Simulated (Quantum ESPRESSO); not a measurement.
# BaBrF under changes of volume

One of the cells (25.203 Å³/atom); the others are scaled copies at fixed shape and fractional positions:

```xyz
6
Lattice="4.5080 0.0000 0.0000 0.0000 4.5080 0.0000 0.0000 0.0000 7.4410" Properties=species:S:1:pos:R:3 pbc="T T T"
Ba    0.0000    2.2540    6.0190
Ba    2.2540    0.0000    1.4220
Br    0.0000    2.2540    2.6066
Br    2.2540    0.0000    4.8344
F     2.2540    2.2540    0.0000
F     0.0000    0.0000    0.0000
```

- Program: Quantum ESPRESSO 7.5
- Functional: PBEsol
- Potentials or basis: GBRV 1.5 PBEsol
- Cutoff: 612 eV
- Density cutoff: 4898 eV
- k mesh: 6 × 6 × 4
- Occupations: fermi-dirac, width 0.05 eV
- Spin: no spin polarisation

```tsv
volume (Å³/atom)	energy over the lowest point (meV/atom)	pressure (GPa)	gap on the mesh (eV)	largest force (eV/Å)
23.691	7.10	2.2	4.65	0.237
24.195	1.84	1.1	4.68	0.152
24.699	0.00	0.1	4.71	0.075
25.203	1.19	-0.8	4.73	0.008
25.707	5.07	-1.7	4.74	0.061
26.211	?	?	?	?
26.715	19.72	-3.0	4.77	0.174
```

What does the run at 26.211 Å³/atom give?

Energy over the lowest point 11.34 meV/atom; pressure -2.4 GPa; gap on the mesh 4.76 eV; largest force 0.120 eV/Å.

Worked out: A Birch-Murnaghan fit of order 3 (a polynomial in V^(-2/3)) to the other rows has its minimum at 24.74 Å³/atom with B0 = V·E''(V) = 47 GPa and B' = 4.9 at fixed shape and positions, which overstates the stiffness. It gives 11.34 meV/atom at 26.211 Å³/atom, against the run's 11.34, and -dE/dV = -2.3 GPa, against -2.4. 

Energies are extrapolated to zero smearing.

Caveats: spin-orbit coupling is left out, which moves the levels of the heavy elements.

A mesh can miss the band edges.

Run times: 7 timed runs behind this (PBEsol single point; inputs of 6 atoms) took 80 to 94 s of wall time each (median 88 s), on 2 MPI ranks of Arm Neoverse V2. Launch command: `OMP_NUM_THREADS=1 mpirun -n 2 pw.x -nk 2 -in pw.in > pw.out`. The hosts were shared with other jobs.
